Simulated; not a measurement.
# Ge₂F (doublet): wB97M-V, B2PLYP, RPA-PBE over vertical spin and charge gaps and displaced geometries, cc-pVDZ

How well do these functionals follow the top wave-function level for Ge₂F (doublet) over vertical spin and charge gaps and displaced geometries?

Program: an electronic-structure code, Gaussian basis. Level of theory: cc-pVDZ, all electrons in the functionals, frozen cores in the correlation of double hybrids and RPA. These are calculated values, not measurements.

Plan: wB97M-V, B2PLYP, RPA-PBE, at charge 0, doublet; charge 0, quartet; charge 1, singlet; charge 1, triplet; displaced geometry v1; displaced geometry v2.

22 further runs of the same task are left out: 2 for a known fault of the program, 7 that didn't finish, 13 set aside as unsound or not needed.

### 1 The system

The geometry is a PBE0/def2-TZVP stationary point (not a proven minimum). No spin-orbit coupling is included. The filled d shell of Ge may be among the frozen orbitals whatever the setting's name suggests; the logs give the count.

3 atoms, charge 0, spin multiplicity 2.

Atoms are counted from 1 here; the program's logs count them from 0.

Bond lengths: F1–Ge2 2.007 Å, F1–Ge3 2.007 Å, Ge2–Ge3 2.411 Å. Angles: Ge2–F1–Ge3 73.8°, F1–Ge2–Ge3 53.1°, F1–Ge3–Ge2 53.1°.

Geometry (Å):

```xyz
3
charge 0, multiplicity 2
F     0.0000   -1.4190    0.0000
Ge    0.0000    0.1856    1.2055
Ge    0.0000    0.1856   -1.2055
```

No dispersion term is added; wB97M-V holds VV10 nonlocal correlation.

The geometry shown and the zero of energy belong to the point charge 0, doublet. The yardstick, UCCSDT(Q), and other wave-function levels (R restricted, U unrestricted, valence and pair active spaces) come from earlier runs.

### 2 wB97M-V, charge 0, doublet

Input file in.yaml:

```yaml
crystal:
  periodic: [false, false, false]
  atoms:
    - {symbol: F, position_ang: [0.000000, -1.419044, 0.000000]}
    - {symbol: Ge, position_ang: [0.000000, 0.185570, 1.205501]}
    - {symbol: Ge, position_ang: [0.000000, 0.185570, -1.205501]}
basis:
  gaussian: {orbitals: cc-pVDZ}
magnetization: {spin_polarized: true, initial_magnetization: 1}
hamiltonian: {xc: {name: wB97M-V}}
output: {orbitals: {seedname: orbitals}}
```

On the command line:

```sh
dft run in.yaml --threads 1 --pin off --events-out ev --progress --plain --max-ram 2393MiB
```

What it wrote, cut to the lines that bear on the results:

```text
Functional definition: wB97M-V
  name "wB97M-V"
  cite "Mardirossian & Head-Gordon, J. Chem. Phys. 144, 214110 (2016) doi:10.1063/1.4952647"
  cite "Becke, J. Chem. Phys. 107, 8554 (1997) doi:10.1063/1.475007"
  cite "Vydrov & Van Voorhis, J. Chem. Phys. 133, 244103 (2010) doi:10.1063/1.3521275"
  # Of w^i u^j: cxij and so on, Table III.
[...]
  gx(w, u) = 1 - cx + cx01*u + cx10*w
  gss(w, u) = css00 + css04*u^4 + css10*w + css20*w^2 + css43*w^4*u^3
  gos(w, u) = cos00 + cos10*w + (cos20 + cos21*u)*w^2 + (cos60 + cos61*u)*w^6
[...]
      + integral(e_c_pw_mod_opposite_spin*gos(b97_w_opposite, b97_u_opposite)) + vv10(b, c)
785 factors; integrals over basis functions are off by at most 7.3e-4 eV
182 factors; integrals over basis functions are off by at most 2.2e-6 eV
[...]
mean field -115744.52219970 eV, -4253.5327363840 hartree, gradient 1.9e-5 eV, S^2 0.751743; 3 other end points of the search recorded, 0 dependent functions left out
reference -115744.52223078 eV, -4253.5327375261 hartree; 37, 36 occupied and 31, 32 virtual orbitals, 785 factors
Total energy: -115744.52223078 eV, -4253.5327375261 hartree
```

It took 18 s on 1 thread of Arm Neoverse V2, shared host; peak memory 0.34 GiB.

From the report: ⟨S²⟩ of the determinant 0.752 (pure doublet: 0.75).

### 3 wB97M-V, charge 0, quartet

Edit in.yaml of step 2 so:

```diff
@@ -8,3 +8,3 @@
   gaussian: {orbitals: cc-pVDZ}
-magnetization: {spin_polarized: true, initial_magnetization: 1}
+magnetization: {spin_polarized: true, initial_magnetization: 3}
 hamiltonian: {xc: {name: wB97M-V}}
```

Same command.

What it wrote, cut to the lines that bear on the results:

```text
Functional definition: wB97M-V
  name "wB97M-V"
  cite "Mardirossian & Head-Gordon, J. Chem. Phys. 144, 214110 (2016) doi:10.1063/1.4952647"
  cite "Becke, J. Chem. Phys. 107, 8554 (1997) doi:10.1063/1.475007"
  cite "Vydrov & Van Voorhis, J. Chem. Phys. 133, 244103 (2010) doi:10.1063/1.3521275"
  # Of w^i u^j: cxij and so on, Table III.
[...]
  gx(w, u) = 1 - cx + cx01*u + cx10*w
  gss(w, u) = css00 + css04*u^4 + css10*w + css20*w^2 + css43*w^4*u^3
  gos(w, u) = cos00 + cos10*w + (cos20 + cos21*u)*w^2 + (cos60 + cos61*u)*w^6
[...]
      + integral(e_c_pw_mod_opposite_spin*gos(b97_w_opposite, b97_u_opposite)) + vv10(b, c)
787 factors; integrals over basis functions are off by at most 6.7e-4 eV
182 factors; integrals over basis functions are off by at most 2.2e-6 eV
[...]
mean field -115743.14749240 eV, -4253.4822168224 hartree, gradient 1.8e-5 eV, S^2 3.761115; 4 other end points of the search recorded, 0 dependent functions left out
reference -115743.14752247 eV, -4253.4822179276 hartree; 38, 35 occupied and 30, 33 virtual orbitals, 787 factors
Total energy: -115743.14752247 eV, -4253.4822179276 hartree
```

Wall time 36 s (1 thread of Arm Neoverse V2, shared host); peak memory 0.37 GiB.

From the report: ⟨S²⟩ of the determinant 3.761 (pure quartet: 3.75).

From charge 0, doublet: +1.375 eV.

### 4 wB97M-V, charge 1, singlet

Edit in.yaml of step 3 so:

```diff
@@ -8,3 +8,4 @@
   gaussian: {orbitals: cc-pVDZ}
-magnetization: {spin_polarized: true, initial_magnetization: 3}
+total_charge: 1
+magnetization: {spin_polarized: true, initial_magnetization: 0}
 hamiltonian: {xc: {name: wB97M-V}}
```

The command is unchanged.

What it wrote, cut to the lines that bear on the results:

```text
Functional definition: wB97M-V
  name "wB97M-V"
  cite "Mardirossian & Head-Gordon, J. Chem. Phys. 144, 214110 (2016) doi:10.1063/1.4952647"
  cite "Becke, J. Chem. Phys. 107, 8554 (1997) doi:10.1063/1.475007"
  cite "Vydrov & Van Voorhis, J. Chem. Phys. 133, 244103 (2010) doi:10.1063/1.3521275"
  # Of w^i u^j: cxij and so on, Table III.
[...]
  gx(w, u) = 1 - cx + cx01*u + cx10*w
  gss(w, u) = css00 + css04*u^4 + css10*w + css20*w^2 + css43*w^4*u^3
  gos(w, u) = cos00 + cos10*w + (cos20 + cos21*u)*w^2 + (cos60 + cos61*u)*w^6
[...]
      + integral(e_c_pw_mod_opposite_spin*gos(b97_w_opposite, b97_u_opposite)) + vv10(b, c)
785 factors; integrals over basis functions are off by at most 7.3e-4 eV
182 factors; integrals over basis functions are off by at most 2.2e-6 eV
[...]
mean field -115737.01869733 eV, -4253.2569877580 hartree, gradient 1.2e-5 eV, S^2 0.365298; 5 other end points of the search recorded, 0 dependent functions left out
reference -115737.01873041 eV, -4253.2569889735 hartree; 36, 36 occupied and 32, 32 virtual orbitals, 785 factors
Total energy: -115737.01873041 eV, -4253.2569889735 hartree
```

It took 52 s on 1 thread of Arm Neoverse V2, shared host; peak memory 0.36 GiB.

From the report: ⟨S²⟩ of the determinant 0.365 (pure singlet: 0.00).

From charge 0, doublet: +7.504 eV.

### 5 wB97M-V, charge 1, triplet

Edit in.yaml of step 4 so:

```diff
@@ -9,4 +9,4 @@
 total_charge: 1
-magnetization: {spin_polarized: true, initial_magnetization: 0}
+magnetization: {spin_polarized: true, initial_magnetization: 2}
 hamiltonian: {xc: {name: wB97M-V}}
-output: {orbitals: {seedname: orbitals}}
+output: {forces: true, orbitals: {seedname: orbitals}}
```

The command is unchanged.

What it wrote, cut to the lines that bear on the results:

```text
Functional definition: wB97M-V
  name "wB97M-V"
  cite "Mardirossian & Head-Gordon, J. Chem. Phys. 144, 214110 (2016) doi:10.1063/1.4952647"
  cite "Becke, J. Chem. Phys. 107, 8554 (1997) doi:10.1063/1.475007"
  cite "Vydrov & Van Voorhis, J. Chem. Phys. 133, 244103 (2010) doi:10.1063/1.3521275"
  # Of w^i u^j: cxij and so on, Table III.
[...]
  gx(w, u) = 1 - cx + cx01*u + cx10*w
  gss(w, u) = css00 + css04*u^4 + css10*w + css20*w^2 + css43*w^4*u^3
  gos(w, u) = cos00 + cos10*w + (cos20 + cos21*u)*w^2 + (cos60 + cos61*u)*w^6
[...]
      + integral(e_c_pw_mod_opposite_spin*gos(b97_w_opposite, b97_u_opposite)) + vv10(b, c)
785 factors; integrals over basis functions are off by at most 7.3e-4 eV
182 factors; integrals over basis functions are off by at most 2.2e-6 eV
[...]
mean field -115736.81597820 eV, -4253.2495379673 hartree, gradient 3.9e-5 eV, S^2 2.008814; 0 other end points of the search recorded, 0 dependent functions left out
[...]
reference -115736.81601023 eV, -4253.2495391443 hartree; 37, 35 occupied and 31, 33 virtual orbitals, 785 factors
Total energy: -115736.81601023 eV, -4253.2495391443 hartree
Atom 0 at     0.000000    -1.419044     0.000000 Å, force    -0.000000     0.615498     0.000000 eV/Å
Atom 1 at     0.000000     0.185570     1.205501 Å, force     0.000000    -0.307749     0.824174 eV/Å
Atom 2 at     0.000000     0.185570    -1.205501 Å, force     0.000000    -0.307749    -0.824174 eV/Å
Dipole moment:    -0.000000     0.450056     0.000000 e Å
```

Run time: 20 s. Hardware: 1 thread of Arm Neoverse V2, shared host; peak memory 0.34 GiB.

From the report: ⟨S²⟩ of the determinant 2.009 (pure triplet: 2.00).

From charge 0, doublet: +7.706 eV.

### 6 wB97M-V, displaced geometry v1

Input file in.yaml:

```yaml
crystal:
  periodic: [false, false, false]
  atoms:
    - {symbol: F, position_ang: [-0.020472, -1.430994, 0.028706]}
    - {symbol: Ge, position_ang: [-0.021305, 0.157477, 1.223054]}
    - {symbol: Ge, position_ang: [0.026659, 0.216787, -1.230561]}
basis:
  gaussian: {orbitals: cc-pVDZ}
magnetization: {spin_polarized: true, initial_magnetization: 1}
hamiltonian: {xc: {name: wB97M-V}}
output: {forces: true, orbitals: {seedname: orbitals}}
```

Launched as before.

What it wrote, cut to the lines that bear on the results:

```text
Functional definition: wB97M-V
  name "wB97M-V"
  cite "Mardirossian & Head-Gordon, J. Chem. Phys. 144, 214110 (2016) doi:10.1063/1.4952647"
  cite "Becke, J. Chem. Phys. 107, 8554 (1997) doi:10.1063/1.475007"
  cite "Vydrov & Van Voorhis, J. Chem. Phys. 133, 244103 (2010) doi:10.1063/1.3521275"
  # Of w^i u^j: cxij and so on, Table III.
[...]
  gx(w, u) = 1 - cx + cx01*u + cx10*w
  gss(w, u) = css00 + css04*u^4 + css10*w + css20*w^2 + css43*w^4*u^3
  gos(w, u) = cos00 + cos10*w + (cos20 + cos21*u)*w^2 + (cos60 + cos61*u)*w^6
[...]
      + integral(e_c_pw_mod_opposite_spin*gos(b97_w_opposite, b97_u_opposite)) + vv10(b, c)
786 factors; integrals over basis functions are off by at most 7.9e-4 eV
181 factors; integrals over basis functions are off by at most 2.3e-6 eV
[...]
mean field -115744.49923238 eV, -4253.5318923507 hartree, gradient 1.5e-5 eV, S^2 0.751745; 4 other end points of the search recorded, 0 dependent functions left out
[...]
reference -115744.49926358 eV, -4253.5318934971 hartree; 37, 36 occupied and 31, 32 virtual orbitals, 786 factors
Total energy: -115744.49926358 eV, -4253.5318934971 hartree
Atom 0 at    -0.020472    -1.430994     0.028706 Å, force     0.004660     0.150238    -0.133678 eV/Å
Atom 1 at    -0.021305     0.157477     1.223054 Å, force     0.011981     0.027265    -0.603896 eV/Å
Atom 2 at     0.026659     0.216787    -1.230561 Å, force    -0.016641    -0.177503     0.737573 eV/Å
Dipole moment:     0.005044     0.385701     0.016903 e Å
```

It took 28 s on 1 thread of Arm Neoverse V2, shared host; peak memory 0.34 GiB.

From the report: ⟨S²⟩ of the determinant 0.752 (pure doublet: 0.75).

From charge 0, doublet: +0.023 eV.

### 7 wB97M-V, displaced geometry v2

Input file in.yaml:

```yaml
crystal:
  periodic: [false, false, false]
  atoms:
    - {symbol: F, position_ang: [0.111927, -1.412113, -0.006636]}
    - {symbol: Ge, position_ang: [-0.052947, 0.200875, 1.210459]}
    - {symbol: Ge, position_ang: [0.023673, 0.168451, -1.208723]}
basis:
  gaussian: {orbitals: cc-pVDZ}
magnetization: {spin_polarized: true, initial_magnetization: 1}
hamiltonian: {xc: {name: wB97M-V}}
output: {orbitals: {seedname: orbitals}}
```

Same command.

What it wrote, cut to the lines that bear on the results:

```text
Functional definition: wB97M-V
  name "wB97M-V"
  cite "Mardirossian & Head-Gordon, J. Chem. Phys. 144, 214110 (2016) doi:10.1063/1.4952647"
  cite "Becke, J. Chem. Phys. 107, 8554 (1997) doi:10.1063/1.475007"
  cite "Vydrov & Van Voorhis, J. Chem. Phys. 133, 244103 (2010) doi:10.1063/1.3521275"
  # Of w^i u^j: cxij and so on, Table III.
[...]
  gx(w, u) = 1 - cx + cx01*u + cx10*w
  gss(w, u) = css00 + css04*u^4 + css10*w + css20*w^2 + css43*w^4*u^3
  gos(w, u) = cos00 + cos10*w + (cos20 + cos21*u)*w^2 + (cos60 + cos61*u)*w^6
[...]
      + integral(e_c_pw_mod_opposite_spin*gos(b97_w_opposite, b97_u_opposite)) + vv10(b, c)
785 factors; integrals over basis functions are off by at most 7.5e-4 eV
181 factors; integrals over basis functions are off by at most 2.3e-6 eV
[...]
mean field -115744.51877989 eV, -4253.5326107083 hartree, gradient 1.1e-5 eV, S^2 0.751743; 4 other end points of the search recorded, 0 dependent functions left out
reference -115744.51881100 eV, -4253.5326118517 hartree; 37, 36 occupied and 31, 32 virtual orbitals, 785 factors
Total energy: -115744.51881100 eV, -4253.5326118517 hartree
```

It took 21 s on 1 thread of Arm Neoverse V2, shared host; peak memory 0.34 GiB.

From the report: ⟨S²⟩ of the determinant 0.752 (pure doublet: 0.75).

From charge 0, doublet: +0.003 eV.

### 8 B2PLYP, charge 0, doublet

Input file in.yaml:

```yaml
crystal:
  periodic: [false, false, false]
  atoms:
    - {symbol: F, position_ang: [0.000000, -1.419044, 0.000000]}
    - {symbol: Ge, position_ang: [0.000000, 0.185570, 1.205501]}
    - {symbol: Ge, position_ang: [0.000000, 0.185570, -1.205501]}
basis:
  gaussian: {orbitals: cc-pVDZ}
magnetization: {spin_polarized: true, initial_magnetization: 1}
hamiltonian: {xc: {name: B2PLYP}}
correlation: {electrons: outside_noble_gas}
```

Launched as before.

What it wrote, cut to the lines that bear on the results:

```text
Functional definition: B2PLYP
  name "B2PLYP"
  cite "Grimme, J. Chem. Phys. 124, 034108 (2006) doi:10.1063/1.2148954"
  cite "Becke, Phys. Rev. A 38, 3098 (1988) doi:10.1103/PhysRevA.38.3098"
  cite "Lee, Yang & Parr, Phys. Rev. B 37, 785 (1988) doi:10.1103/PhysRevB.37.785"
[...]
785 factors; integrals over basis functions are off by at most 7.3e-4 eV
[...]
mean field -115723.62636004 eV, -4252.7648284403 hartree, gradient 2.7e-6 eV, S^2 0.753080; 6 other end points of the search recorded, 0 dependent functions left out
29 core orbitals not correlated: weight in the atoms' cores, before any rotation towards them, 0.948 or more for the frozen orbitals, at most 0.056 for the correlated occupied ones
reference -115723.62648229 eV, -4252.7648329330 hartree; 8, 7 occupied and 31, 32 virtual orbitals, 785 factors
second order -11.17515142 eV of doubles, -0.00000000 eV of singles
Total energy: -115726.64377318 eV, -4252.8757163278 hartree
```

It took 7.5 s on 1 thread of Arm Neoverse V2, shared host.

From the report: ⟨S²⟩ of the determinant 0.753 (pure doublet: 0.75).

### 9 B2PLYP, charge 0, quartet

Edit in.yaml of step 8 so:

```diff
@@ -8,3 +8,3 @@
   gaussian: {orbitals: cc-pVDZ}
-magnetization: {spin_polarized: true, initial_magnetization: 1}
+magnetization: {spin_polarized: true, initial_magnetization: 3}
 hamiltonian: {xc: {name: B2PLYP}}
```

The command is unchanged.

What it wrote, cut to the lines that bear on the results:

```text
Functional definition: B2PLYP
  name "B2PLYP"
  cite "Grimme, J. Chem. Phys. 124, 034108 (2006) doi:10.1063/1.2148954"
  cite "Becke, Phys. Rev. A 38, 3098 (1988) doi:10.1103/PhysRevA.38.3098"
  cite "Lee, Yang & Parr, Phys. Rev. B 37, 785 (1988) doi:10.1103/PhysRevB.37.785"
[...]
787 factors; integrals over basis functions are off by at most 6.7e-4 eV
[...]
mean field -115722.45709962 eV, -4252.7218589124 hartree, gradient 6.4e-7 eV, S^2 3.766977; 6 other end points of the search recorded, 0 dependent functions left out
29 core orbitals not correlated: weight in the atoms' cores, before any rotation towards them, 0.948 or more for the frozen orbitals, at most 0.055 for the correlated occupied ones
reference -115722.45721854 eV, -4252.7218632828 hartree; 9, 6 occupied and 30, 33 virtual orbitals, 787 factors
second order -10.28257936 eV of doubles, -0.00000000 eV of singles
Total energy: -115725.23351497 eV, -4252.8238902946 hartree
```

It took 13 s on 1 thread of Arm Neoverse V2, shared host.

From the report: ⟨S²⟩ of the determinant 3.767 (pure quartet: 3.75).

From charge 0, doublet: +1.410 eV.

### 10 B2PLYP, charge 1, singlet

Edit in.yaml of step 9 so:

```diff
@@ -8,3 +8,4 @@
   gaussian: {orbitals: cc-pVDZ}
-magnetization: {spin_polarized: true, initial_magnetization: 3}
+total_charge: 1
+magnetization: {spin_polarized: true, initial_magnetization: 0}
 hamiltonian: {xc: {name: B2PLYP}}
```

Launched as before.

What it wrote, cut to the lines that bear on the results:

```text
Functional definition: B2PLYP
  name "B2PLYP"
  cite "Grimme, J. Chem. Phys. 124, 034108 (2006) doi:10.1063/1.2148954"
  cite "Becke, Phys. Rev. A 38, 3098 (1988) doi:10.1103/PhysRevA.38.3098"
  cite "Lee, Yang & Parr, Phys. Rev. B 37, 785 (1988) doi:10.1103/PhysRevB.37.785"
[...]
785 factors; integrals over basis functions are off by at most 7.3e-4 eV
[...]
mean field -115716.31947353 eV, -4252.4963053137 hartree, gradient 1.6e-6 eV, S^2 0.665930; 10 other end points of the search recorded, 0 dependent functions left out
29 core orbitals not correlated: weight in the atoms' cores, before any rotation towards them, 0.969 or more for the frozen orbitals, at most 0.035 for the correlated occupied ones
reference -115716.31959363 eV, -4252.4963097275 hartree; 7, 7 occupied and 32, 32 virtual orbitals, 785 factors
second order -10.43378015 eV of doubles, -0.00000000 eV of singles
Total energy: -115719.13671428 eV, -4252.5998370016 hartree
```

Run time: 23 s. Hardware: 1 thread of Arm Neoverse V2, shared host; peak memory 0.31 GiB.

From the report: ⟨S²⟩ of the determinant 0.666 (pure singlet: 0.00). The determinant is far from a pure spin state, so its energy mixes those of several spin states (harmless only where they are near-degenerate, as at dissociation).

From charge 0, doublet: +7.507 eV.

### 11 B2PLYP, charge 1, triplet

Edit in.yaml of step 10 so:

```diff
@@ -9,3 +9,3 @@
 total_charge: 1
-magnetization: {spin_polarized: true, initial_magnetization: 0}
+magnetization: {spin_polarized: true, initial_magnetization: 2}
 hamiltonian: {xc: {name: B2PLYP}}
```

The command is unchanged.

What it wrote, cut to the lines that bear on the results:

```text
Functional definition: B2PLYP
  name "B2PLYP"
  cite "Grimme, J. Chem. Phys. 124, 034108 (2006) doi:10.1063/1.2148954"
  cite "Becke, Phys. Rev. A 38, 3098 (1988) doi:10.1103/PhysRevA.38.3098"
  cite "Lee, Yang & Parr, Phys. Rev. B 37, 785 (1988) doi:10.1103/PhysRevB.37.785"
[...]
785 factors; integrals over basis functions are off by at most 7.3e-4 eV
[...]
mean field -115716.19070164 eV, -4252.4915730343 hartree, gradient 3.5e-6 eV, S^2 2.013764; 2 other end points of the search recorded, 0 dependent functions left out
29 core orbitals not correlated: weight in the atoms' cores, before any rotation towards them, 0.970 or more for the frozen orbitals, at most 0.030 for the correlated occupied ones
reference -115716.19082183 eV, -4252.4915774512 hartree; 8, 6 occupied and 31, 33 virtual orbitals, 785 factors
second order -10.50743456 eV of doubles, -0.00000000 eV of singles
Total energy: -115719.02782917 eV, -4252.5958355476 hartree
```

It took 8 s on 1 thread of Arm Neoverse V2, shared host; peak memory 0.3 GiB.

From the report: ⟨S²⟩ of the determinant 2.014 (pure triplet: 2.00).

From charge 0, doublet: +7.616 eV.

### 12 B2PLYP, displaced geometry v1

Input file in.yaml:

```yaml
crystal:
  periodic: [false, false, false]
  atoms:
    - {symbol: F, position_ang: [-0.020472, -1.430994, 0.028706]}
    - {symbol: Ge, position_ang: [-0.021305, 0.157477, 1.223054]}
    - {symbol: Ge, position_ang: [0.026659, 0.216787, -1.230561]}
basis:
  gaussian: {orbitals: cc-pVDZ}
magnetization: {spin_polarized: true, initial_magnetization: 1}
hamiltonian: {xc: {name: B2PLYP}}
correlation: {electrons: outside_noble_gas}
```

Same command.

What it wrote, cut to the lines that bear on the results:

```text
Functional definition: B2PLYP
  name "B2PLYP"
  cite "Grimme, J. Chem. Phys. 124, 034108 (2006) doi:10.1063/1.2148954"
  cite "Becke, Phys. Rev. A 38, 3098 (1988) doi:10.1103/PhysRevA.38.3098"
  cite "Lee, Yang & Parr, Phys. Rev. B 37, 785 (1988) doi:10.1103/PhysRevB.37.785"
[...]
786 factors; integrals over basis functions are off by at most 7.9e-4 eV
[...]
mean field -115723.61806935 eV, -4252.7645237631 hartree, gradient 8.9e-6 eV, S^2 0.753074; 6 other end points of the search recorded, 0 dependent functions left out
29 core orbitals not correlated: weight in the atoms' cores, before any rotation towards them, 0.963 or more for the frozen orbitals, at most 0.042 for the correlated occupied ones
reference -115723.61819171 eV, -4252.7645282596 hartree; 8, 7 occupied and 31, 32 virtual orbitals, 786 factors
second order -11.22084245 eV of doubles, -0.00000000 eV of singles
Total energy: -115726.64781917 eV, -4252.8758650152 hartree
```

It took 9 s on 1 thread of Arm Neoverse V2, shared host.

From the report: ⟨S²⟩ of the determinant 0.753 (pure doublet: 0.75).

From charge 0, doublet: -0.004 eV.

### 13 B2PLYP, displaced geometry v2

Input file in.yaml:

```yaml
crystal:
  periodic: [false, false, false]
  atoms:
    - {symbol: F, position_ang: [0.111927, -1.412113, -0.006636]}
    - {symbol: Ge, position_ang: [-0.052947, 0.200875, 1.210459]}
    - {symbol: Ge, position_ang: [0.023673, 0.168451, -1.208723]}
basis:
  gaussian: {orbitals: cc-pVDZ}
magnetization: {spin_polarized: true, initial_magnetization: 1}
hamiltonian: {xc: {name: B2PLYP}}
correlation: {electrons: outside_noble_gas}
```

The command is unchanged.

What it wrote, cut to the lines that bear on the results:

```text
Functional definition: B2PLYP
  name "B2PLYP"
  cite "Grimme, J. Chem. Phys. 124, 034108 (2006) doi:10.1063/1.2148954"
  cite "Becke, Phys. Rev. A 38, 3098 (1988) doi:10.1103/PhysRevA.38.3098"
  cite "Lee, Yang & Parr, Phys. Rev. B 37, 785 (1988) doi:10.1103/PhysRevB.37.785"
[...]
785 factors; integrals over basis functions are off by at most 7.5e-4 eV
[...]
mean field -115723.62612904 eV, -4252.7648199511 hartree, gradient 7.1e-6 eV, S^2 0.753083; 6 other end points of the search recorded, 0 dependent functions left out
29 core orbitals not correlated: weight in the atoms' cores, before any rotation towards them, 0.949 or more for the frozen orbitals, at most 0.056 for the correlated occupied ones
reference -115723.62625144 eV, -4252.7648244492 hartree; 8, 7 occupied and 31, 32 virtual orbitals, 785 factors
second order -11.18262838 eV of doubles, -0.00000000 eV of singles
Total energy: -115726.64556110 eV, -4252.8757820327 hartree
```

Wall time 8.5 s (1 thread of Arm Neoverse V2, shared host).

From the report: ⟨S²⟩ of the determinant 0.753 (pure doublet: 0.75).

From charge 0, doublet: -0.002 eV.

(Part 1 of 2 ends here.)
